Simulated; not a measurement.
# C4H13AlSi: a spread of methods and bases, part 2 of 2

Gaussian basis; the settings change from run to run.

## Step 6: PBE-QIDH/def2-SVP

This run has charge +1, multiplicity 2, the search for lower states set to full.

in.yaml

```yaml
crystal:
  periodic: [false, false, false]
  atoms:
    - {symbol: C, position_ang: [-0.734187, -1.751509, -0.091425]}
    - {symbol: Si, position_ang: [0.356282, -0.225655, -0.166919]}
    - {symbol: C, position_ang: [2.156359, -0.755807, -0.130844]}
    - {symbol: C, position_ang: [0.021340, 0.701664, -1.763943]}
    - {symbol: C, position_ang: [-0.044126, 0.886155, 1.282187]}
    - {symbol: Al, position_ang: [-1.878311, 1.530016, 1.407600]}
    - {symbol: H, position_ang: [-0.581289, -2.301786, 0.841480]}
    - {symbol: H, position_ang: [-0.513701, -2.434029, -0.916687]}
    - {symbol: H, position_ang: [-1.793095, -1.485277, -0.157258]}
    - {symbol: H, position_ang: [2.396236, -1.405516, -0.977366]}
    - {symbol: H, position_ang: [2.822048, 0.110519, -0.175363]}
    - {symbol: H, position_ang: [2.386130, -1.304157, 0.786855]}
    - {symbol: H, position_ang: [0.624665, 1.611869, -1.827281]}
    - {symbol: H, position_ang: [-1.031438, 0.987881, -1.842270]}
    - {symbol: H, position_ang: [0.261726, 0.085495, -2.634604]}
    - {symbol: H, position_ang: [0.612608, 1.767676, 1.267866]}
    - {symbol: H, position_ang: [0.189774, 0.371691, 2.224950]}
    - {symbol: H, position_ang: [-2.967967, 1.141478, 0.314318]}
    - {symbol: H, position_ang: [-2.324852, 2.464690, 2.615103]}
basis:
  gaussian: {orbitals: def2-SVP}
total_charge: 1
magnetization: {spin_polarized: true, initial_magnetization: 1}
hamiltonian: {xc: {name: PBE-QIDH}}
scf: {lower_state_search: full}
output: {forces: true}
```

Run with:

```sh
> dft run in.yaml --threads 4 --pin off --events-out ev --progress --plain --max-ram 11315MiB
```

Standard output:

```text
Functional definition: PBE-QIDH
  name "PBE-QIDH"
  cite "Brémond, Sancho-García, Pérez-Jiménez & Adamo, J. Chem. Phys. 141, 031101 (2014) doi:10.1063/1.4890314"
  cite "Perdew, Burke & Ernzerhof, Phys. Rev. Lett. 77, 3865 (1996) doi:10.1103/PhysRevLett.77.3865"
  parameter a = 3^(-1/3)
  parameter c = 1/3
  exchange = (1 - a)*pbe_x + a*exact_x
  correlation = (1 - c)*pbe_c + c*(mp2_os + mp2_ss)
1589 factors; integrals over basis functions are off by at most 1.4e-3 eV
mean field evaluation 1: about -18779.3011 eV, gradient 4.7e1 eV
mean field evaluation 2: about -18779.3002 eV, gradient 4.7e1 eV
mean field evaluation 4: about -18789.9490 eV, gradient 1.2e1 eV
mean field evaluation 8: about -18791.4551 eV, gradient 1.7e0 eV
mean field evaluation 16: about -18792.0906 eV, gradient 4.2e-2 eV
mean field evaluation 32: about -18792.0384 eV, gradient 1.9e0 eV
mean field evaluation 64: about -18791.4717 eV, gradient 8.5e0 eV
mean field evaluation 96: about -18792.0907 eV, gradient 2.1e-4 eV
mean field evaluation 128: about -18791.0870 eV, gradient 2.0e0 eV
mean field -18792.09072680 eV, -690.5965964732 hartree, gradient 1.8e-6 eV, S^2 0.768500; 9 other end points of the search recorded, 0 dependent functions left out
14 core orbitals not correlated: weight in the atoms' cores, before any rotation towards them, 1.000 or more for the frozen orbitals, at most 0.000 for the correlated occupied ones
reference -18792.09074271 eV, -690.5965970579 hartree; 18, 17 occupied and 125, 126 virtual orbitals, 1589 factors
second order -22.48291929 eV of doubles, -0.00000000 eV of singles
the calculation of the forces begins
Total energy: -18799.58504914 eV, -690.8720077393 hartree
Atom 0 at    -0.734187    -1.751509    -0.091425 Å, force     0.265418     0.387019     0.346010 eV/Å
Atom 1 at     0.356282    -0.225655    -0.166919 Å, force    -2.120276    -1.302315    -2.860843 eV/Å
Atom 2 at     2.156359    -0.755807    -0.130844 Å, force     1.340788     0.517525     1.368551 eV/Å
Atom 3 at     0.021340     0.701664    -1.763943 Å, force     0.171997     0.089996     0.552531 eV/Å
Atom 4 at    -0.044126     0.886155     1.282187 Å, force     2.808614    -0.093291     1.120870 eV/Å
Atom 5 at    -1.878311     1.530016     1.407600 Å, force    -2.464813     0.282564    -0.700528 eV/Å
Atom 6 at    -0.581289    -2.301786     0.841480 Å, force    -0.007593    -0.135883     0.085941 eV/Å
Atom 7 at    -0.513701    -2.434029    -0.916687 Å, force     0.051638    -0.013047    -0.113182 eV/Å
Atom 8 at    -1.793095    -1.485277    -0.157258 Å, force    -0.124697     0.008268    -0.075741 eV/Å
Atom 9 at     2.396236    -1.405516    -0.977366 Å, force    -0.700807    -0.047240    -0.387206 eV/Å
Atom 10 at     2.822048     0.110519    -0.175363 Å, force     0.016889     0.108642    -0.003643 eV/Å
Atom 11 at     2.386130    -1.304157     0.786855 Å, force    -0.029383    -0.040249     0.098201 eV/Å
Atom 12 at     0.624665     1.611869    -1.827281 Å, force     0.069886     0.116603    -0.086198 eV/Å
Atom 13 at    -1.031438     0.987881    -1.842270 Å, force    -0.133138    -0.018384    -0.057952 eV/Å
Atom 14 at     0.261726     0.085495    -2.634604 Å, force     0.020149    -0.116791    -0.042895 eV/Å
Atom 15 at     0.612608     1.767676     1.267866 Å, force    -0.150129     0.346123     0.190110 eV/Å
Atom 16 at     0.189774     0.371691     2.224950 Å, force    -0.212373     0.124182     0.337703 eV/Å
Atom 17 at    -2.967967     1.141478     0.314318 Å, force     0.507561    -0.085318     0.104367 eV/Å
Atom 18 at    -2.324852     2.464690     2.615103 Å, force     0.690271    -0.128405     0.123903 eV/Å
Dipole moment:     0.106806     0.352871     0.566715 e Å
```

It took 37 s on 4 threads of Arm Neoverse V2, shared host.

Largest force 3.792 eV/Å, ⟨S²⟩ 0.769.

## Step 7: revPBE0/ANO-RCC-VTZP

Edit in.yaml of step 6 so:

```diff
@@ -23,7 +23,3 @@
 basis:
-  gaussian: {orbitals: def2-SVP}
-total_charge: 1
-magnetization: {spin_polarized: true, initial_magnetization: 1}
-hamiltonian: {xc: {name: PBE-QIDH}}
-scf: {lower_state_search: full}
-output: {forces: true}
+  gaussian: {orbitals: ANO-RCC-VTZP}
+hamiltonian: {xc: {name: revPBE0}}
```

The command is unchanged.

Standard output:

```text
Functional definition: revPBE0
  name "revPBE0"
  cite "Zhang & Yang, Phys. Rev. Lett. 80, 890 (1998) doi:10.1103/PhysRevLett.80.890"
  cite "Adamo & Barone, J. Chem. Phys. 110, 6158 (1999) doi:10.1063/1.478522"
  cite "Perdew, Burke & Ernzerhof, Phys. Rev. Lett. 77, 3865 (1996) doi:10.1103/PhysRevLett.77.3865"
  parameter a = 0.25
  parameter kappa = 1.245
  parameter beta = 0.06672455060314922
  exchange = (1 - a)*pbe_x(kappa = kappa, mu = beta*pi^2/3) + a*exact_x
  correlation = pbe_c(beta = beta)
2413 factors; their error is unknown
mean field evaluation 1: about -18846.3347 eV, gradient 8.8e1 eV
mean field evaluation 2: about -18840.0181 eV, gradient 9.4e1 eV
mean field evaluation 4: about -18863.8379 eV, gradient 4.5e0 eV
mean field evaluation 8: about -18863.8839 eV, gradient 3.3e-2 eV
mean field evaluation 16: about -18863.9307 eV, gradient 1.6e-5 eV
mean field -18863.93071972 eV, -693.2366675181 hartree, gradient 1.6e-5 eV, S^2 0.000000; 0 other end points of the search recorded, 0 dependent functions left out
reference -18863.93080515 eV, -693.2366706576 hartree; 32, 32 occupied and 338, 338 virtual orbitals, 2413 factors
Total energy: -18863.93080515 eV, -693.2366706576 hartree
Relativity: scalar
```

Run time: 14 s. Hardware: 4 threads of Arm Neoverse V2, shared host; peak memory 1.5 GiB.

## Step 8: r2SCAN0/STO-3G

This run has multiplicity 3, relativity set to scalar.

Edit in.yaml of step 7 so:

```diff
@@ -23,3 +23,4 @@
 basis:
-  gaussian: {orbitals: ANO-RCC-VTZP}
-hamiltonian: {xc: {name: revPBE0}}
+  gaussian: {orbitals: STO-3G}
+magnetization: {spin_polarized: true, initial_magnetization: 2}
+hamiltonian: {xc: {name: r2SCAN0}, pseudopotentials: {relativity: scalar}}
```

Same command.

Standard output:

```text
Functional definition: r2SCAN0
  name "r2SCAN0"
  cite "Bursch, Neugebauer, Ehlert & Grimme, J. Chem. Phys. 156, 134105 (2022) doi:10.1063/5.0086040"
  cite "Furness, Kaplan, Ning, Perdew & Sun, J. Phys. Chem. Lett. 11, 8208 (2020) doi:10.1021/acs.jpclett.0c02405"
  cite "Furness, Kaplan, Ning, Perdew & Sun, J. Phys. Chem. Lett. 11, 9248 (2020) doi:10.1021/acs.jpclett.0c03077"
  parent r2scan
  parameter a = 0.25
  parameter k0 = 0.174
  parameter k1 = 0.065
  parameter a1 = 4.9479
  exchange = (1 - a)*r2scan_x(k0 = k0, k1 = k1, a1 = a1) + a*exact_x
  correlation = r2scan_c
655 factors; integrals over basis functions are off by at most 8.9e-5 eV
mean field evaluation 1: about -18624.7141 eV, gradient 1.2e1 eV
mean field evaluation 2: about -18623.4040 eV, gradient 1.7e1 eV
mean field evaluation 4: about -18626.0366 eV, gradient 3.0e0 eV
mean field evaluation 8: about -18626.0882 eV, gradient 4.3e-1 eV
mean field evaluation 16: about -18626.0960 eV, gradient 4.3e-2 eV
mean field evaluation 32: about -18626.0960 eV, gradient 8.1e-6 eV
mean field -18626.09599815 eV, -684.4964027108 hartree, gradient 2.8e-6 eV, S^2 2.005467; 3 other end points of the search recorded, 0 dependent functions left out
reference -18626.09600581 eV, -684.4964029921 hartree; 33, 31 occupied and 18, 20 virtual orbitals, 655 factors
Total energy: -18626.09600581 eV, -684.4964029921 hartree
Relativity: scalar
```

Wall time 8 s (4 threads of Arm Neoverse V2, shared host).

⟨S²⟩ 2.005.

## Step 9: B97/cc-pVDZ

Set apart from the defaults: finite nuclei.

Edit in.yaml of step 8 so:

```diff
@@ -23,4 +23,3 @@
 basis:
-  gaussian: {orbitals: STO-3G}
-magnetization: {spin_polarized: true, initial_magnetization: 2}
-hamiltonian: {xc: {name: r2SCAN0}, pseudopotentials: {relativity: scalar}}
+  gaussian: {orbitals: cc-pVDZ, nuclear_model: gaussian}
+hamiltonian: {xc: {name: B97}}
```

Launched as before.

Standard output:

```text
Functional definition: B97
  name "B97"
  cite "Becke, J. Chem. Phys. 107, 8554 (1997) doi:10.1063/1.475007"
  parameter cx = 0.1943
  parameter cx0 = 0.8094
  parameter cx1 = 0.5073
  parameter cx2 = 0.7481
  parameter css0 = 0.1737
  parameter css1 = 2.3487
  parameter css2 = -2.4868
  parameter cos0 = 0.9454
  parameter cos1 = 0.7471
  parameter cos2 = -4.5961
  exchange = spin_sum(e_x_unif_s*poly(b97_u_x, cx0, cx1, cx2)) + cx*exact_x
  correlation = spin_sum(e_c_pw_same_spin*poly(b97_u_same, css0, css1, css2))
      + integral(e_c_pw_opposite_spin*poly(b97_u_opposite, cos0, cos1, cos2))
2012 factors; their error is unknown
mean field evaluation 1: about -18815.9085 eV, gradient 8.2e1 eV
mean field evaluation 2: about -18808.7253 eV, gradient 9.1e1 eV
mean field evaluation 4: about -18832.0006 eV, gradient 4.2e0 eV
mean field evaluation 8: about -18832.0460 eV, gradient 3.5e-2 eV
mean field evaluation 16: about -18832.1162 eV, gradient 5.2e-5 eV
mean field -18832.11624271 eV, -692.0675070529 hartree, gradient 5.2e-5 eV, S^2 0.000000; 0 other end points of the search recorded, 0 dependent functions left out
reference -18832.11627673 eV, -692.0675083028 hartree; 32, 32 occupied and 125, 125 virtual orbitals, 2012 factors
Total energy: -18832.11627673 eV, -692.0675083028 hartree
```

Wall time 5.5 s (4 threads of Arm Neoverse V2, shared host).

## Step 10: CAM-B3LYP/def2-TZVP

Set apart from the defaults: a point charge of -1.00 e beside it, D4 dispersion.

Edit in.yaml of step 9 so:

```diff
@@ -23,3 +23,3 @@
 basis:
-  gaussian: {orbitals: cc-pVDZ, nuclear_model: gaussian}
-hamiltonian: {xc: {name: B97}}
+  gaussian: {orbitals: def2-TZVP, point_charges: [{charge: -1.00, position_ang: [7.533, 0.973, 0.746]}]}
+hamiltonian: {xc: {name: CAM-B3LYP}, dispersion: d4}
```

The command is unchanged.

Standard output:

```text
Functional definition: CAM-B3LYP
  name "CAM-B3LYP"
  cite "Yanai, Tew & Handy, Chem. Phys. Lett. 393, 51 (2004) doi:10.1016/j.cplett.2004.06.011"
  cite "Iikura, Tsuneda, Yanai & Hirao, J. Chem. Phys. 115, 3540 (2001) doi:10.1063/1.1383587"
  cite "Becke, Phys. Rev. A 38, 3098 (1988) doi:10.1103/PhysRevA.38.3098"
  cite "Lee, Yang & Parr, Phys. Rev. B 37, 785 (1988) doi:10.1103/PhysRevB.37.785"
  cite "Vosko, Wilk & Nusair, Can. J. Phys. 58, 1200 (1980) doi:10.1139/p80-159"
  parameter alpha = 0.19
  parameter beta = 0.46
  parameter omega = 0.33/bohr
  parameter ac = 0.81
  # Exact exchange under (alpha + beta erf(omega r))/r, Becke's under what is left of 1/r.
  exchange = (1 - alpha - beta)*b88_x + beta*b88_x_sr(omega) + alpha*exact_x + beta*exact_x_lr(omega)
  correlation = (1 - ac)*vwn5_c + ac*lyp_c
1812 factors; their error is unknown
564 factors; integrals over basis functions are off by at most 1.7e-5 eV
mean field evaluation 1: about -18821.3854 eV, gradient 8.1e1 eV
mean field evaluation 2: about -18823.3056 eV, gradient 7.1e1 eV
mean field evaluation 4: about -18835.4601 eV, gradient 2.7e0 eV
mean field evaluation 8: about -18835.4771 eV, gradient 1.5e-1 eV
mean field evaluation 16: about -18835.4884 eV, gradient 1.1e-4 eV
mean field -18835.48836223 eV, -692.1914301592 hartree, gradient 3.7e-5 eV, S^2 0.000000; 0 other end points of the search recorded, 0 dependent functions left out
reference -18835.48854406 eV, -692.1914368415 hartree; 32, 32 occupied and 244, 244 virtual orbitals, 1812 factors
Total energy: -18835.90149789 eV, -692.2066126148 hartree
```

It took 4.9 s on 4 threads of Arm Neoverse V2, shared host.

## Step 11: The runs in one table

```
               level  charge  multiplicity               geometry  functions  energy (eV)   time
     wB97X-V/cc-pVTZ       0             3  relaxed, point charge        370   -18829.894   50 s
 B2PLYP/x2c-TZVPPall       0             1                 shaken        390   -18856.771   44 s
    BHLYP/cc-pVTZ-DK      -1             2                 shaken        370   -18856.689   28 s
        SVWN5/6-31G*       0             3  relaxed, point charge        124   -18727.880  4.8 s
   PBE-QIDH/def2-SVP       1             2                relaxed        157   -18799.585   37 s
revPBE0/ANO-RCC-VTZP       0             1                relaxed        370   -18863.931   14 s
      r2SCAN0/STO-3G       0             3                relaxed         51   -18626.096    8 s
         B97/cc-pVDZ       0             1                relaxed        157   -18832.116  5.5 s
 CAM-B3LYP/def2-TZVP       0             1  relaxed, point charge        276   -18835.901  4.9 s
```

## Step 12: What came out

The summary covers parts 1 to 2.

```
                                         quantity                  value
                                             runs                      9
                                         quickest    SVWN5/6-31G*, 4.8 s
                                          slowest  wB97X-V/cc-pVTZ, 50 s
spread of total energies, same state and geometry                31.8 eV
```

In words: wB97X-V/cc-pVTZ took 10 times as long as SVWN5/6-31G*. The jobs differ in tasks and options as well as level. Some of these runs are scalar-relativistic and others not, which shifts the totals of all-electron atoms past neon by several eV an atom and more; core potentials, where a basis has them, take the core out of the total altogether.
